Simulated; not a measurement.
**TaSi+ (septet): PBE, BLYP, r2SCAN, B97M-V, PBE0, B3LYP, wB97M-V, B2PLYP over vertical gaps between states, def2-QZVPP**

Aim: run TaSi+ (septet) with these functionals over vertical gaps between states, and hold them against the top wave-function level at the same points.

Computed with an electronic-structure code, Gaussian basis. Level: def2-QZVPP, all electrons in the functionals, frozen cores in the correlation of double hybrids and RPA.

To be run: PBE, BLYP, r2SCAN, B97M-V, PBE0, B3LYP, wB97M-V, B2PLYP, at charge 1, septet; charge 1, quintet; charge 1, nonet.

## (1) The system

The geometry is a PBE0/def2-TZVP stationary point (not a proven minimum). No spin-orbit coupling is included. Elements past krypton take def2 core potentials.

2 atoms, charge 1, spin multiplicity 7.

Atoms are counted from 1 here; the program's logs count them from 0.

Bond lengths: Ta1–Si2 2.443 Å.

No dispersion term is added; B97M-V, wB97M-V hold VV10 nonlocal correlation. B3LYP takes the VWN-RPA correlation.

The geometry shown and the zero of energy belong to the point charge 1, septet. The yardstick, UCCSD(T), and other wave-function levels (R restricted, U unrestricted, valence and pair active spaces) come from earlier runs.

## (2) PBE, charge 1, septet

Input file in.yaml:

```yaml
crystal:
  periodic: [false, false, false]
  atoms:
    - {symbol: Ta, position_ang: [0.000000, 0.000000, 0.000000]}
    - {symbol: Si, position_ang: [0.000000, 0.000000, 2.443400]}
basis:
  gaussian: {orbitals: "def2-QZVPP.json"}
total_charge: 1
magnetization: {spin_polarized: true, initial_magnetization: 6}
hamiltonian: {xc: {name: PBE}}
output: {orbitals: {seedname: orbitals}}
```

The run is started by

```
$ dft run in.yaml --threads 2 --pin off --events-out ev --progress --plain --max-ram 24576MiB --backend cuda --devices 0, --max-vram 18GiB
```

The log of the run:

```text
Functional definition: PBE
  name "PBE"
  cite "Perdew, Burke & Ernzerhof, Phys. Rev. Lett. 77, 3865 (1996) doi:10.1103/PhysRevLett.77.3865"
  parent pbe
  parameter kappa = 0.804
  parameter beta = 0.06672455060314922
  exchange = pbe_x(kappa = kappa, mu = beta*pi^2/3)
  correlation = pbe_c(beta = beta)
743 factors; their error is unknown
mean field evaluation 1: about -9407.1813 eV, gradient 3.2e1 eV
mean field evaluation 2: about -9376.0713 eV, gradient 6.3e1 eV
mean field evaluation 4: about -9412.0769 eV, gradient 1.3e1 eV
mean field evaluation 8: about -9413.4348 eV, gradient 1.0e-1 eV
mean field evaluation 16: about -9413.4324 eV, gradient 3.5e-5 eV
mean field evaluation 32: about -9410.5999 eV, gradient 7.9e-4 eV
mean field evaluation 64: about -9412.6969 eV, gradient 1.0e0 eV
mean field evaluation 96: about -9411.5533 eV, gradient 3.2e-2 eV
mean field -9413.43235432 eV, -345.9372583675 hartree, gradient 6.3e-6 eV, S^2 12.001408; 8 other end points of the search recorded, 0 dependent functions left out
reference -9413.43239920 eV, -345.9372600170 hartree; 16, 10 occupied and 135, 141 virtual orbitals, 743 factors
Total energy: -9413.43239920 eV, -345.9372600170 hartree
```

Wall time 4.5 s (1 × H100 (card shared with other runs) with 2 threads of AMD EPYC 7R13, shared host); peak host memory 0.81 GiB.

From the report: ⟨S²⟩ of the determinant 12.001 (pure septet: 12.00).

## (3) PBE, charge 1, quintet

Edit in.yaml of step 2 so:

```diff
@@ -8,3 +8,3 @@
 total_charge: 1
-magnetization: {spin_polarized: true, initial_magnetization: 6}
+magnetization: {spin_polarized: true, initial_magnetization: 4}
 hamiltonian: {xc: {name: PBE}}
```

Same command.

The log of the run, shortened:

```text
Functional definition: PBE
  name "PBE"
  cite "Perdew, Burke & Ernzerhof, Phys. Rev. Lett. 77, 3865 (1996) doi:10.1103/PhysRevLett.77.3865"
  parent pbe
[...]
743 factors; their error is unknown
[...]
mean field -9414.10787726 eV, -345.9620833778 hartree, gradient 1.8e-5 eV, S^2 6.009156; 12 other end points of the search recorded, 0 dependent functions left out
reference -9414.10791477 eV, -345.9620847564 hartree; 15, 11 occupied and 136, 140 virtual orbitals, 743 factors
Total energy: -9414.10791477 eV, -345.9620847564 hartree
```

Wall time 11 s (1 × H100 (card shared with other runs) with 2 threads of AMD EPYC 7R13, shared host); peak host memory 0.83 GiB.

From the report: ⟨S²⟩ of the determinant 6.009 (pure quintet: 6.00).

From charge 1, septet: -15.6 kcal/mol.

## (4) PBE, charge 1, nonet

Edit in.yaml of step 3 so:

```diff
@@ -8,3 +8,3 @@
 total_charge: 1
-magnetization: {spin_polarized: true, initial_magnetization: 4}
+magnetization: {spin_polarized: true, initial_magnetization: 8}
 hamiltonian: {xc: {name: PBE}}
```

Launched as before.

The log of the run:

```text
Functional definition: PBE
  name "PBE"
  cite "Perdew, Burke & Ernzerhof, Phys. Rev. Lett. 77, 3865 (1996) doi:10.1103/PhysRevLett.77.3865"
  parent pbe
  parameter kappa = 0.804
  parameter beta = 0.06672455060314922
  exchange = pbe_x(kappa = kappa, mu = beta*pi^2/3)
  correlation = pbe_c(beta = beta)
743 factors; their error is unknown
mean field evaluation 1: about -9399.9073 eV, gradient 3.2e1 eV
mean field evaluation 2: about -9368.0524 eV, gradient 6.3e1 eV
mean field evaluation 4: about -9404.8358 eV, gradient 1.4e1 eV
mean field evaluation 8: about -9406.3967 eV, gradient 8.2e-2 eV
mean field evaluation 16: about -9406.3929 eV, gradient 2.0e-5 eV
mean field evaluation 32: about -9405.8687 eV, gradient 6.9e0 eV
mean field evaluation 64: about -9406.3582 eV, gradient 4.2e-1 eV
mean field evaluation 96: about -9406.1601 eV, gradient 3.7e-1 eV
mean field -9406.39293765 eV, -345.6785645767 hartree, gradient 6.5e-6 eV, S^2 20.000745; 12 other end points of the search recorded, 0 dependent functions left out
reference -9406.39298279 eV, -345.6785662353 hartree; 17, 9 occupied and 134, 142 virtual orbitals, 743 factors
Total energy: -9406.39298279 eV, -345.6785662353 hartree
```

Wall time 7.5 s (1 × H100 (card shared with other runs) with 2 threads of AMD EPYC 7R13, shared host); peak host memory 0.81 GiB.

From the report: ⟨S²⟩ of the determinant 20.001 (pure nonet: 20.00).

From charge 1, septet: +162.3 kcal/mol.

## (5) BLYP, charge 1, septet

Edit in.yaml of step 4 so:

```diff
@@ -8,4 +8,3 @@
 total_charge: 1
-magnetization: {spin_polarized: true, initial_magnetization: 8}
-hamiltonian: {xc: {name: PBE}}
-output: {orbitals: {seedname: orbitals}}
+magnetization: {spin_polarized: true, initial_magnetization: 6}
+hamiltonian: {xc: {name: BLYP}}
```

The command is unchanged.

The log of the run, shortened:

```text
Functional definition: BLYP
  name "BLYP"
  cite "Becke, Phys. Rev. A 38, 3098 (1988) doi:10.1103/PhysRevA.38.3098"
  cite "Lee, Yang & Parr, Phys. Rev. B 37, 785 (1988) doi:10.1103/PhysRevB.37.785"
[...]
743 factors; their error is unknown
[...]
mean field -9416.11510235 eV, -346.0358475392 hartree, gradient 4.5e-6 eV, S^2 12.000867; 14 other end points of the search recorded, 0 dependent functions left out
reference -9416.11536356 eV, -346.0358571385 hartree; 16, 10 occupied and 135, 141 virtual orbitals, 743 factors
Total energy: -9416.11536356 eV, -346.0358571385 hartree
```

Run time: 7 s. Hardware: 1 × H100 (card shared with other runs) with 2 threads of AMD EPYC 7R13, shared host; peak host memory 0.82 GiB.

From the report: ⟨S²⟩ of the determinant 12.001 (pure septet: 12.00).

## (6) BLYP, charge 1, quintet

Edit in.yaml of step 5 so:

```diff
@@ -8,3 +8,3 @@
 total_charge: 1
-magnetization: {spin_polarized: true, initial_magnetization: 6}
+magnetization: {spin_polarized: true, initial_magnetization: 4}
 hamiltonian: {xc: {name: BLYP}}
```

Same command.

The log of the run, shortened:

```text
Functional definition: BLYP
  name "BLYP"
  cite "Becke, Phys. Rev. A 38, 3098 (1988) doi:10.1103/PhysRevA.38.3098"
  cite "Lee, Yang & Parr, Phys. Rev. B 37, 785 (1988) doi:10.1103/PhysRevB.37.785"
[...]
743 factors; their error is unknown
[...]
mean field -9417.13585123 eV, -346.0733593689 hartree, gradient 4.9e-6 eV, S^2 6.004880; 10 other end points of the search recorded, 0 dependent functions left out
reference -9417.13610521 eV, -346.0733687023 hartree; 15, 11 occupied and 136, 140 virtual orbitals, 743 factors
Total energy: -9417.13610521 eV, -346.0733687023 hartree
```

Wall time 8.5 s (1 × H100 (card shared with other runs) with 2 threads of AMD EPYC 7R13, shared host); peak host memory 0.84 GiB.

From the report: ⟨S²⟩ of the determinant 6.005 (pure quintet: 6.00).

From charge 1, septet: -23.5 kcal/mol.

## (7) BLYP, charge 1, nonet

Edit in.yaml of step 6 so:

```diff
@@ -8,3 +8,3 @@
 total_charge: 1
-magnetization: {spin_polarized: true, initial_magnetization: 4}
+magnetization: {spin_polarized: true, initial_magnetization: 8}
 hamiltonian: {xc: {name: BLYP}}
```

Launched as before.

The log of the run, shortened:

```text
Functional definition: BLYP
  name "BLYP"
  cite "Becke, Phys. Rev. A 38, 3098 (1988) doi:10.1103/PhysRevA.38.3098"
  cite "Lee, Yang & Parr, Phys. Rev. B 37, 785 (1988) doi:10.1103/PhysRevB.37.785"
[...]
743 factors; their error is unknown
[...]
mean field -9408.63303824 eV, -345.7608867549 hartree, gradient 1.8e-6 eV, S^2 20.000337; 13 other end points of the search recorded, 0 dependent functions left out
reference -9408.63335129 eV, -345.7608982592 hartree; 17, 9 occupied and 134, 142 virtual orbitals, 743 factors
Total energy: -9408.63335129 eV, -345.7608982592 hartree
```

Wall time 13 s (1 × H100 (card shared with other runs) with 2 threads of AMD EPYC 7R13, shared host); peak host memory 0.81 GiB.

From the report: ⟨S²⟩ of the determinant 20.000 (pure nonet: 20.00).

From charge 1, septet: +172.5 kcal/mol.

## (8) r2SCAN, charge 1, septet

Edit in.yaml of step 7 so:

```diff
@@ -8,3 +8,3 @@
 total_charge: 1
-magnetization: {spin_polarized: true, initial_magnetization: 8}
-hamiltonian: {xc: {name: BLYP}}
+magnetization: {spin_polarized: true, initial_magnetization: 6}
+hamiltonian: {xc: {name: r2SCAN}}
```

The command is unchanged.

The log of the run, shortened:

```text
Functional definition: r2SCAN
  name "r2SCAN"
  cite "Furness, Kaplan, Ning, Perdew & Sun, J. Phys. Chem. Lett. 11, 8208 (2020) doi:10.1021/acs.jpclett.0c02405"
  cite "Furness, Kaplan, Ning, Perdew & Sun, J. Phys. Chem. Lett. 11, 9248 (2020) doi:10.1021/acs.jpclett.0c03077"
  parent r2scan
[...]
743 factors; their error is unknown
[...]
mean field -9416.78321529 eV, -346.0604002370 hartree, gradient 7.4e-6 eV, S^2 12.003655; 11 other end points of the search recorded, 0 dependent functions left out
reference -9416.78323184 eV, -346.0604008453 hartree; 16, 10 occupied and 135, 141 virtual orbitals, 743 factors
Total energy: -9416.78323184 eV, -346.0604008453 hartree
```

Run time: 8 s. Hardware: 1 × H100 (card shared with other runs) with 2 threads of AMD EPYC 7R13, shared host; peak host memory 0.87 GiB.

From the report: ⟨S²⟩ of the determinant 12.004 (pure septet: 12.00).

## (9) r2SCAN, charge 1, quintet

Edit in.yaml of step 8 so:

```diff
@@ -8,3 +8,3 @@
 total_charge: 1
-magnetization: {spin_polarized: true, initial_magnetization: 6}
+magnetization: {spin_polarized: true, initial_magnetization: 4}
 hamiltonian: {xc: {name: r2SCAN}}
```

Launched as before.

The log of the run, shortened:

```text
Functional definition: r2SCAN
  name "r2SCAN"
  cite "Furness, Kaplan, Ning, Perdew & Sun, J. Phys. Chem. Lett. 11, 8208 (2020) doi:10.1021/acs.jpclett.0c02405"
  cite "Furness, Kaplan, Ning, Perdew & Sun, J. Phys. Chem. Lett. 11, 9248 (2020) doi:10.1021/acs.jpclett.0c03077"
  parent r2scan
[...]
743 factors; their error is unknown
[...]
mean field -9417.17810579 eV, -346.0749121951 hartree, gradient 3.5e-6 eV, S^2 6.017927; 10 other end points of the search recorded, 0 dependent functions left out
reference -9417.17812143 eV, -346.0749127701 hartree; 15, 11 occupied and 136, 140 virtual orbitals, 743 factors
Total energy: -9417.17812143 eV, -346.0749127701 hartree
```

It took 13 s on 1 × H100 (card shared with other runs) with 2 threads of AMD EPYC 7R13, shared host; peak host memory 0.86 GiB.

From the report: ⟨S²⟩ of the determinant 6.018 (pure quintet: 6.00).

From charge 1, septet: -9.1 kcal/mol.

## (10) r2SCAN, charge 1, nonet

Edit in.yaml of step 9 so:

```diff
@@ -8,3 +8,3 @@
 total_charge: 1
-magnetization: {spin_polarized: true, initial_magnetization: 4}
+magnetization: {spin_polarized: true, initial_magnetization: 8}
 hamiltonian: {xc: {name: r2SCAN}}
```

Launched as before.

The log of the run, shortened:

```text
Functional definition: r2SCAN
  name "r2SCAN"
  cite "Furness, Kaplan, Ning, Perdew & Sun, J. Phys. Chem. Lett. 11, 8208 (2020) doi:10.1021/acs.jpclett.0c02405"
  cite "Furness, Kaplan, Ning, Perdew & Sun, J. Phys. Chem. Lett. 11, 9248 (2020) doi:10.1021/acs.jpclett.0c03077"
  parent r2scan
[...]
743 factors; their error is unknown
[...]
mean field -9410.51908217 eV, -345.8301975907 hartree, gradient 4.5e-6 eV, S^2 20.001974; 15 other end points of the search recorded, 0 dependent functions left out
reference -9410.51909862 eV, -345.8301981952 hartree; 17, 9 occupied and 134, 142 virtual orbitals, 743 factors
Total energy: -9410.51909862 eV, -345.8301981952 hartree
```

Run time: 9.5 s. Hardware: 1 × H100 (card shared with other runs) with 2 threads of AMD EPYC 7R13, shared host; peak host memory 0.86 GiB.

From the report: ⟨S²⟩ of the determinant 20.002 (pure nonet: 20.00).

From charge 1, septet: +144.5 kcal/mol.

## (11) B97M-V, charge 1, septet

Edit in.yaml of step 10 so:

```diff
@@ -8,3 +8,3 @@
 total_charge: 1
-magnetization: {spin_polarized: true, initial_magnetization: 8}
-hamiltonian: {xc: {name: r2SCAN}}
+magnetization: {spin_polarized: true, initial_magnetization: 6}
+hamiltonian: {xc: {name: B97M-V}}
```

Launched as before.

The log of the run, shortened:

```text
Functional definition: B97M-V
  name "B97M-V"
  cite "Mardirossian & Head-Gordon, J. Chem. Phys. 142, 074111 (2015) doi:10.1063/1.4907719"
  cite "Becke, J. Chem. Phys. 107, 8554 (1997) doi:10.1063/1.475007"
  cite "Vydrov & Van Voorhis, J. Chem. Phys. 133, 244103 (2010) doi:10.1063/1.3521275"
  # Of w^i u^j: cxij and so on, Table III.
[...]
  gx(w, u) = cx00 + cx01*u + cx02*u^2 + (cx10 + cx11*u)*w
  gss(w, u) = css00 + css02*u^2 + css10*w + (css32*w^3 + css42*w^4)*u^2
  gos(w, u) = cos00 + cos01*u + cos03*u^3 + cos10*w + cos32*w^3*u^2
[...]
      + integral(e_c_pw_mod_opposite_spin*gos(b97_w_opposite, b97_u_opposite)) + vv10(b, c)
743 factors; their error is unknown
[...]
mean field -9414.51478510 eV, -345.9770369651 hartree, gradient 2.5e-6 eV, S^2 12.002745; 9 other end points of the search recorded, 0 dependent functions left out
reference -9414.51485049 eV, -345.9770393680 hartree; 16, 10 occupied and 135, 141 virtual orbitals, 743 factors
Total energy: -9414.51485049 eV, -345.9770393680 hartree
```

Wall time 10 s (1 × H100 (card shared with other runs) with 2 threads of AMD EPYC 7R13, shared host); peak host memory 0.96 GiB.

From the report: ⟨S²⟩ of the determinant 12.003 (pure septet: 12.00).

## (12) B97M-V, charge 1, quintet

Edit in.yaml of step 11 so:

```diff
@@ -8,3 +8,3 @@
 total_charge: 1
-magnetization: {spin_polarized: true, initial_magnetization: 6}
+magnetization: {spin_polarized: true, initial_magnetization: 4}
 hamiltonian: {xc: {name: B97M-V}}
```

The command is unchanged.

The log of the run, shortened:

```text
Functional definition: B97M-V
  name "B97M-V"
  cite "Mardirossian & Head-Gordon, J. Chem. Phys. 142, 074111 (2015) doi:10.1063/1.4907719"
  cite "Becke, J. Chem. Phys. 107, 8554 (1997) doi:10.1063/1.475007"
  cite "Vydrov & Van Voorhis, J. Chem. Phys. 133, 244103 (2010) doi:10.1063/1.3521275"
  # Of w^i u^j: cxij and so on, Table III.
[...]
  gx(w, u) = cx00 + cx01*u + cx02*u^2 + (cx10 + cx11*u)*w
  gss(w, u) = css00 + css02*u^2 + css10*w + (css32*w^3 + css42*w^4)*u^2
  gos(w, u) = cos00 + cos01*u + cos03*u^3 + cos10*w + cos32*w^3*u^2
[...]
      + integral(e_c_pw_mod_opposite_spin*gos(b97_w_opposite, b97_u_opposite)) + vv10(b, c)
743 factors; their error is unknown
[...]
mean field -9415.25669376 eV, -346.0043016054 hartree, gradient 5.8e-6 eV, S^2 6.016583; 15 other end points of the search recorded, 0 dependent functions left out
reference -9415.25674956 eV, -346.0043036562 hartree; 15, 11 occupied and 136, 140 virtual orbitals, 743 factors
Total energy: -9415.25674956 eV, -346.0043036562 hartree
```

Wall time 17 s (1 × H100 (card shared with other runs) with 2 threads of AMD EPYC 7R13, shared host); peak host memory 0.97 GiB.

From the report: ⟨S²⟩ of the determinant 6.017 (pure quintet: 6.00).

From charge 1, septet: -17.1 kcal/mol.

## (13) B97M-V, charge 1, nonet

Edit in.yaml of step 12 so:

```diff
@@ -8,3 +8,3 @@
 total_charge: 1
-magnetization: {spin_polarized: true, initial_magnetization: 4}
+magnetization: {spin_polarized: true, initial_magnetization: 8}
 hamiltonian: {xc: {name: B97M-V}}
```

Launched as before.

The log of the run, shortened:

```text
Functional definition: B97M-V
  name "B97M-V"
  cite "Mardirossian & Head-Gordon, J. Chem. Phys. 142, 074111 (2015) doi:10.1063/1.4907719"
  cite "Becke, J. Chem. Phys. 107, 8554 (1997) doi:10.1063/1.475007"
  cite "Vydrov & Van Voorhis, J. Chem. Phys. 133, 244103 (2010) doi:10.1063/1.3521275"
  # Of w^i u^j: cxij and so on, Table III.
[...]
  gx(w, u) = cx00 + cx01*u + cx02*u^2 + (cx10 + cx11*u)*w
  gss(w, u) = css00 + css02*u^2 + css10*w + (css32*w^3 + css42*w^4)*u^2
  gos(w, u) = cos00 + cos01*u + cos03*u^3 + cos10*w + cos32*w^3*u^2
[...]
      + integral(e_c_pw_mod_opposite_spin*gos(b97_w_opposite, b97_u_opposite)) + vv10(b, c)
743 factors; their error is unknown
[...]
mean field -9407.43396240 eV, -345.7168215303 hartree, gradient 6.7e-6 eV, S^2 20.001089; 16 other end points of the search recorded, 0 dependent functions left out
reference -9407.43402540 eV, -345.7168238458 hartree; 17, 9 occupied and 134, 142 virtual orbitals, 743 factors
Total energy: -9407.43402540 eV, -345.7168238458 hartree
```

Wall time 16 s (1 × H100 (card shared with other runs) with 2 threads of AMD EPYC 7R13, shared host); peak host memory 0.95 GiB.

From the report: ⟨S²⟩ of the determinant 20.001 (pure nonet: 20.00).

From charge 1, septet: +163.3 kcal/mol.

## (14) PBE0, charge 1, septet

Edit in.yaml of step 13 so:

```diff
@@ -8,3 +8,4 @@
 total_charge: 1
-magnetization: {spin_polarized: true, initial_magnetization: 8}
-hamiltonian: {xc: {name: B97M-V}}
+magnetization: {spin_polarized: true, initial_magnetization: 6}
+hamiltonian: {xc: {name: PBE0}}
+output: {orbitals: {seedname: orbitals}}
```

The command is unchanged.

The log of the run:

```text
Functional definition: PBE0
  name "PBE0"
  cite "Adamo & Barone, J. Chem. Phys. 110, 6158 (1999) doi:10.1063/1.478522"
  cite "Perdew, Burke & Ernzerhof, Phys. Rev. Lett. 77, 3865 (1996) doi:10.1103/PhysRevLett.77.3865"
  parent pbe
  parameter a = 0.25
  parameter kappa = 0.804
  parameter beta = 0.06672455060314922
  exchange = (1 - a)*pbe_x(kappa = kappa, mu = beta*pi^2/3) + a*exact_x
  correlation = pbe_c(beta = beta)
842 factors; their error is unknown
mean field evaluation 1: about -9409.1227 eV, gradient 2.6e1 eV
mean field evaluation 2: about -9402.5424 eV, gradient 3.8e1 eV
mean field evaluation 4: about -9412.9400 eV, gradient 3.1e0 eV
mean field evaluation 8: about -9413.0136 eV, gradient 7.9e-2 eV
mean field evaluation 16: about -9413.0137 eV, gradient 3.1e-5 eV
mean field -9413.01367331 eV, -345.9218721244 hartree, gradient 1.5e-5 eV, S^2 12.002656; 2 other end points of the search recorded, 0 dependent functions left out
reference -9413.01370658 eV, -345.9218733469 hartree; 16, 10 occupied and 135, 141 virtual orbitals, 842 factors
Total energy: -9413.01370658 eV, -345.9218733469 hartree
```

It took 4.6 s on 1 × H100 (card shared with other runs) with 2 threads of AMD EPYC 7R13, shared host; peak host memory 0.81 GiB.

From the report: ⟨S²⟩ of the determinant 12.003 (pure septet: 12.00).

## (15) PBE0, charge 1, quintet

Edit in.yaml of step 14 so:

```diff
@@ -8,3 +8,3 @@
 total_charge: 1
-magnetization: {spin_polarized: true, initial_magnetization: 6}
+magnetization: {spin_polarized: true, initial_magnetization: 4}
 hamiltonian: {xc: {name: PBE0}}
```

The command is unchanged.

The log of the run:

```text
Functional definition: PBE0
  name "PBE0"
  cite "Adamo & Barone, J. Chem. Phys. 110, 6158 (1999) doi:10.1063/1.478522"
  cite "Perdew, Burke & Ernzerhof, Phys. Rev. Lett. 77, 3865 (1996) doi:10.1103/PhysRevLett.77.3865"
  parent pbe
  parameter a = 0.25
  parameter kappa = 0.804
  parameter beta = 0.06672455060314922
  exchange = (1 - a)*pbe_x(kappa = kappa, mu = beta*pi^2/3) + a*exact_x
  correlation = pbe_c(beta = beta)
842 factors; their error is unknown
mean field evaluation 1: about -9411.1164 eV, gradient 2.1e1 eV
mean field evaluation 2: about -9410.7345 eV, gradient 2.4e1 eV
mean field evaluation 4: about -9413.4256 eV, gradient 3.6e0 eV
mean field evaluation 8: about -9413.5271 eV, gradient 1.0e-1 eV
mean field evaluation 16: about -9413.5450 eV, gradient 8.3e-5 eV
mean field evaluation 32: about -9413.5450 eV, gradient 1.7e-5 eV
mean field -9413.54496038 eV, -345.9413965642 hartree, gradient 1.7e-5 eV, S^2 6.013365; 2 other end points of the search recorded, 0 dependent functions left out
reference -9413.54498850 eV, -345.9413975974 hartree; 15, 11 occupied and 136, 140 virtual orbitals, 842 factors
Total energy: -9413.54498850 eV, -345.9413975974 hartree
```

Run time: 2.3 s. Hardware: 1 × H100 (card shared with other runs) with 2 threads of AMD EPYC 7R13, shared host; peak host memory 0.83 GiB.

From the report: ⟨S²⟩ of the determinant 6.013 (pure quintet: 6.00).

From charge 1, septet: -12.3 kcal/mol.

(Continued in part 2 of 2.)
